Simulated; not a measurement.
# Mg3Zn: single points about a listed cell, part 2 of 2

Aim: see how energy, forces, stress and gap of Mg3Zn answer to further strains and shifts, swapped elements. Nothing is relaxed unless a step says so.

DFT PBEsol, scalar-relativistic, plane waves, PAW. The steps go on from the part before.

## Step 7: One element swapped, cell strained: Zn → Mn

Contents of input.yaml:

```yaml
crystal:
  lattice:
    - [-2.2876328703, 2.2876328703, 4.5649689742]
    - [2.2876328703, -2.2876328703, 4.5649689742]
    - [2.2876328703, 2.2876328703, -4.5649689742]
  atoms:
    - { symbol: Mg, position: [0.5, 0.5, 0.0] }
    - { symbol: Mg, position: [0.25, 0.75, 0.5] }
    - { symbol: Mg, position: [0.75, 0.25, 0.5] }
    - { symbol: Mn, position: [0.0, 0.0, 0.0], spin: 4.54 }
basis:
  ecutwfc: 420
kpoints:
  mp_grid: { grid: [14, 14, 14] }
hamiltonian:
  xc: pbesol
scf:
  occupations: { method: gaussian, width: 0.1 }
output:
  forces: true
  stress: true
  eigenvalues: true
  populations: true
magnetization:
  spin_polarized: true
```

The log of the run:

```text
Warning: RAYON_NUM_THREADS=1 ignored (pool sized by the plan → 1); use --threads N
Engine: dft, x86_64-unknown-linux-gnu
Pseudopotentials: kind: paw
Pseudopotential: Mg, paw, valence charge 10, recommended cutoff 420 eV (normal), Mg.paw
Pseudopotential: Mn, paw, valence charge 15, recommended cutoff 420 eV (normal), Mn.paw
Functional definition: PBEsol
  exchange = pbesol_x
  correlation = pbesol_c
Crystal: 4 atoms, lattice volume = 95.559 Å³
Basis set: ecut = 420 eV, 1855 PW (Γ), exchange–correlation on 80×80×80 points (8 copies of the dense FFT grid, shifted against one another)
Bands: 30, of which v1, the nominal top of the filled ones, is band 23 counted from 1 (22 counted from 0)
Symmetry: 16 space group operations
Space group: I4/mmm (ITA 139), of the structure as read, at distance tolerance 4.6e-5 Å
Magnetic group: BNS 139.531 (UNI 1191), of the structure as read, at distance tolerance 4.6e-5 Å
k-points: 244 of 2744
Non-local potential: Mg, projectors of the file, l = 0: 3, l = 1: 2, l = 2: 1
Non-local potential: Mn, projectors of the file, l = 0: 3, l = 1: 2, l = 2: 3, l = 3: 1
PAW form: soft (Blöchl's): semilocal exchange-correlation on the pseudo side does not see the compensation charge
PAW frozen core: Mg, regenerated for the run's functional, and the local potential with it (the file was generated under x = pbe(κ = 0.804, μ = 0.2195149727645171), c = pbe(β = 0.06672455060314922))
PAW frozen core: Mn, regenerated for the run's functional, and the local potential with it (the file was generated under x = pbe(κ = 0.804, μ = 0.2195149727645171), c = pbe(β = 0.06672455060314922))
PAW one-centre angular grid: Mg, 110 points (default); XC on 64 Gauss nodes
PAW one-centre angular grid: Mn, 590 points (default); XC on 64 Gauss nodes
Initial density: superposition of atomic densities (chi_scale 0.1, normalization cell)
Starting moments: Σ|m| = 4.54 μB on 1 of 4 sites
Initial wavefunctions: pseudopotential atomic-orbital guess
Functional: x = pbesol(κ = 0.804, μ = 0.12345679012345678), c = pbesol(β = 0.046)
iter 1 solved again at ethr=1.90e-3 eV; its pass at ethr=3.10e-3 eV (dr2=8.56e-1 eV) is discarded
SCF iter   1: F=—  HF=-9603.156528 eV  |F-HF|=—  |Δ(HF+E_count)|=         —  Δρ=1.83e-2 (↑8.25e-3 ↓1.83e-2)  dr2=8.57e-1  dr2_m=6.37e-2  M=3.987 μB ∫|m|=4.532 μB  β_m=0.30  ethr=1.90e-3  ⟨swp⟩=1.0  Hψ=73639  notcnv=0
Mixer restart at iter 1: flushing history
preconditioner: auto → Kerker (q_TF=auto, 2.406 Å⁻¹)  [metal: Δε(μ)=0.002 eV  Ē_g=5.151 eV  σ=0.100 eV  W_gap=0.01  n_scr=22 (ndim 8)  ℏωp=13.7 eV  f_vac=0.000  D(μ)=3.38/eV (n_scr^D=30)]
spin=Collinear: Kerker preconditioning applied to the charge; magnetization (m = ρ↑ − ρ↓) channel mixes plain (no charge-response kernel on spin).
SCF iter   2: F=—  HF=-9603.311705 eV  |F-HF|=—  |Δ(HF+E_count)|=   1.55e-1  Δρ=1.33e-2 (↑7.52e-3 ↓1.33e-2)  dr2=4.80e-1  dr2_m=5.57e-2  M=3.934 μB ∫|m|=4.537 μB  β_m=0.65  ethr=1.90e-3  ⟨swp⟩=2.1  Hψ=19003  notcnv=0
SCF iter   3: F=—  HF=-9603.387886 eV  |F-HF|=—  |Δ(HF+E_count)|=   7.62e-2  Δρ=6.14e-3 (↑4.90e-3 ↓6.14e-3)  dr2=2.06e-1  dr2_m=8.49e-4  M=3.800 μB ∫|m|=4.549 μB  β_m=0.62  ethr=1.07e-3  ⟨swp⟩=2.1  Hψ=21228  notcnv=0  defer=493
SCF iter   4: F=—  HF=-9603.316256 eV  |F-HF|=—  |Δ(HF+E_count)|=   7.16e-2  Δρ=4.41e-3 (↑1.30e-3 ↓4.41e-3)  dr2=1.58e-2  dr2_m=3.55e-3  M=3.771 μB ∫|m|=4.592 μB  β_m=0.81  ethr=4.57e-4  ⟨swp⟩=2.5  Hψ=21596  notcnv=0  defer=660
SCF iter   5: F=—  HF=-9603.351449 eV  |F-HF|=—  |Δ(HF+E_count)|=   3.52e-2  Δρ=2.17e-3 (↑6.38e-4 ↓2.17e-3)  dr2=3.71e-3  dr2_m=1.43e-3  M=3.834 μB ∫|m|=4.619 μB  β_m=0.91  ethr=3.50e-5  ⟨swp⟩=2.0  Hψ=27690  notcnv=0  defer=743
SCF iter   6: F=—  HF=-9603.353288 eV  |F-HF|=—  |Δ(HF+E_count)|=   1.84e-3  Δρ=1.04e-3 (↑7.09e-4 ↓1.04e-3)  dr2=2.97e-3  dr2_m=3.95e-5  M=3.852 μB ∫|m|=4.629 μB  β_m=0.92  ethr=8.24e-6  ⟨swp⟩=2.0  Hψ=28013  notcnv=0  defer=749
SCF iter   7: F=—  HF=-9603.353220 eV  |F-HF|=—  |Δ(HF+E_count)|=   6.80e-5  Δρ=3.04e-4 (↑2.39e-4 ↓3.04e-4)  dr2=2.59e-4  dr2_m=2.30e-6  M=3.852 μB ∫|m|=4.630 μB  β_m=0.89  ethr=6.61e-6  ⟨swp⟩=1.8  Hψ=16505  notcnv=0  defer=748
SCF iter   8: F=—  HF=-9603.353221 eV  |F-HF|=—  |Δ(HF+E_count)|=   4.00e-7  Δρ=5.21e-5 (↑2.36e-5 ↓5.21e-5)  dr2=8.09e-6  dr2_m=3.81e-7  M=3.852 μB ∫|m|=4.631 μB  β_m=0.94  ethr=5.75e-7  ⟨swp⟩=2.0  Hψ=17747  notcnv=0  defer=743
SCF iter   9: F=—  HF=-9603.353221 eV  |F-HF|=—  |Δ(HF+E_count)|=   3.76e-7  Δρ=1.19e-5 (↑1.19e-5 ↓8.41e-6)  dr2=5.36e-7  dr2_m=4.70e-9  M=3.852 μB ∫|m|=4.631 μB  β_m=0.97  ethr=1.80e-8  ⟨swp⟩=1.5  Hψ=15359  notcnv=0  defer=743
SCF iter  10: F=—  HF=-9603.353221 eV  |F-HF|=—  |Δ(HF+E_count)|=   1.02e-7  Δρ=4.46e-6 (↑1.77e-6 ↓4.46e-6)  dr2=4.25e-8  dr2_m=2.24e-9  M=3.851 μB ∫|m|=4.631 μB  β_m=0.99  ethr=1.19e-9  ⟨swp⟩=1.9  Hψ=16424  notcnv=0  defer=743
SCF iter  11: F=-9603.353221 eV  HF=-9603.353221 eV  |F-HF|=4.79e-8  |Δ(HF+E_count)|=   1.20e-8  Δρ=4.92e-6 (↑1.69e-6 ↓4.92e-6)  dr2=5.30e-8  dr2_m=2.55e-9  M=3.851 μB ∫|m|=4.631 μB  ethr=9.45e-11  ⟨swp⟩=6.4  Hψ=57287  notcnv=0
SCF 1 converged in 11 iterations: F = -9603.353221 eV  dr2 = 5.30e-8
SCF converged after 11 iterations
Magnetization: 3.8514 μB (24.4257 up, 20.5743 down)
Absolute magnetization: 4.6310 μB (∫|ρ↑−ρ↓|, with the PAW one-centre terms)
Spin contamination: 0.4013 ħ² per cell (⟨S²⟩ above its minimum at these occupations)
Per-site moments (μB) at R_I (Å): [(-0.07766599571493633, 1.3330197477219992), (-0.07775088555301289, 1.3330197477219992), (-0.07775088555301272, 1.3330197477219992), (4.116032390337689, 1.3330197477219992)]
Free energy (F): -9603.353221 eV
Harris-Foulkes:  -9603.353221 eV  (|F-HF|=4.79e-8)
Internal energy: -9603.335956 eV  (E = F + TS)
E sigma→0 (E₀):  -9603.344588 eV
Entropy (-TS):   -0.017265 eV (-4.316 meV/atom)
Fermi energy:    5.919499 eV
--- Per-component energies (eV) ---
  E_band       = -1434.527917
  E_kinetic    = 519.875401
  E_local      = -7398.585855  (includes V_loc(G=0)·N_el)
  E_nonlocal   = 540.755734
  E_hartree    = 2769.401997
  E_xc         = -191.765563
  E_vxc        = -247.173325  (∫ρ·V_xc dr)
  E_paw        = -2120.293417  (= ΣΔE_a)
  E_vpaw       = -388.190731  (= ΣTr[D̂ρ^β])
  E_aug_tail   = -0.000018  (compensation charges beyond the density's cutoff)
  E_ewald      = -3723.070473
  E_core_change = 0.346237  (= ΣΔE_core)
  E_smearing   = -0.017265  (= −TS)
  E_closure    = 0.000000  (closes the sum)
  Σ components = -9603.353221   (vs F -9603.353221, Δ=0.00e0)
--- Forces (eV/Å), atoms counted from 1 ---
  atom   1  Mg     0.00000000     0.00000000     0.00000000
  atom   2  Mg    -0.00000000    -0.00000000     0.00000000
  atom   3  Mg     0.00000000    -0.00000000     0.00000000
  atom   4  Mn     0.00000000     0.00000000     0.00000000
  max |Σ_I F_I| component: 3.47e-18 eV/Å
--- Stress (GPa, compression-positive) ---
       -6.245291       0.000000       0.000000
        0.000000      -6.245291       0.000000
        0.000000       0.000000      -6.848345
  P = ⅓ Tr σ = -6.4463 GPa (-64.463 kbar)
--- Band table (eV; the first three rows and the last of 488) ---
  k-point 0 ↑: bands = ["-75.3719", "-69.7354", "-69.6985", "-69.6970", "-44.2734", "-44.2161", "-44.2161", "-36.6962", "-36.6653", "-36.6653", "-36.6474", "-36.6474", "-36.6341", "-36.6341", "-36.6291", "-36.6280", "-0.6538", "2.9555", "2.9712", "3.0637", "3.0637", "3.2328", "6.0206", "7.5620", "7.6620", "7.6620", "8.0923", "8.2429", "8.2429", "9.4671"]
  k-point 1 ↑: bands = ["-75.3719", "-69.7354", "-69.6985", "-69.6970", "-44.2734", "-44.2161", "-44.2161", "-36.6962", "-36.6654", "-36.6653", "-36.6474", "-36.6467", "-36.6348", "-36.6341", "-36.6291", "-36.6280", "-0.5791", "2.9669", "2.9797", "3.0476", "3.0564", "3.2197", "6.1001", "7.2295", "7.2661", "7.2944", "7.6853", "7.8441", "9.2003", "9.9488"]
  k-point 2 ↑: bands = ["-75.3719", "-69.7354", "-69.6984", "-69.6971", "-44.2734", "-44.2162", "-44.2161", "-36.6962", "-36.6655", "-36.6653", "-36.6474", "-36.6447", "-36.6368", "-36.6340", "-36.6291", "-36.6279", "-0.3560", "2.9982", "3.0012", "3.0064", "3.0403", "3.1790", "6.2617", "6.5742", "6.6142", "6.6467", "7.2486", "7.8454", "9.9287", "10.3548"]
  k-point 243 ↓: bands = ["-71.2281", "-69.7492", "-69.7139", "-69.7123", "-40.1700", "-40.1491", "-40.1491", "-36.7110", "-36.6835", "-36.6835", "-36.6633", "-36.6633", "-36.6520", "-36.6520", "-36.6497", "-36.6470", "1.1472", "1.3409", "5.4061", "6.0489", "6.0489", "6.1193", "6.5753", "6.5753", "6.6754", "8.1160", "9.1519", "12.7793", "13.0152", "13.0152"]
--- Löwdin populations: 4 sites ---
  site symbol       q [e]    m [muB]
     0     Mg      9.3842    -0.0324
     1     Mg      9.3793    -0.0621
     2     Mg      9.3793    -0.0621
     3     Mn     15.0353     4.2168
  spilling = 0.040486 (of n_electrons = 45.000000)
```

It took 51 s on 1 thread of an x86-64 CPU, shared host; peak memory 1.1 GiB.

Site by site:

```
atom  moment in the atom's sphere (μB)  Löwdin electrons
 Mg1                             -0.08              9.38
 Mg2                             -0.08              9.38
 Mg3                             -0.08              9.38
 Mn4                              4.12             15.04
```

The Löwdin counts miss 1.82 of the 45 electrons, which the atomic orbitals do not span, so they are no charges.

## Step 8: All points side by side

This closing draws on all 2 parts.

| step | case | energy (meV/atom) | pressure (GPa) | largest force (eV/Å) | gap on the mesh (eV) |
| --- | --- | --- | --- | --- | --- |
| 2 | a distortion of lower symmetry | +0.0 | -3.2 | 0.09 | 0.00 |
| 3 | a change within a subgroup | -7.2 | 3.9 | 0.55 | 0.00 |
| 5 | substitution of an element, cell strained: Mg → Cd | n/a | 1.9 | 0.00 | 0.00 |
| 7 | one element swapped, cell strained: Zn → Mn | n/a | -6.4 | 0.00 | 0.00 |

Energies are counted from step 2, with the smearing taken to zero. Other atoms or functionals have another zero of energy (n/a). A gap of 0.00 means none on the mesh at this level.

Among the distorted cells of the listed formula and level the largest force, 0.55 eV/Å, acts on Mg3 in step 3. The distorted cells of the listed formula and level show no gap on the mesh.
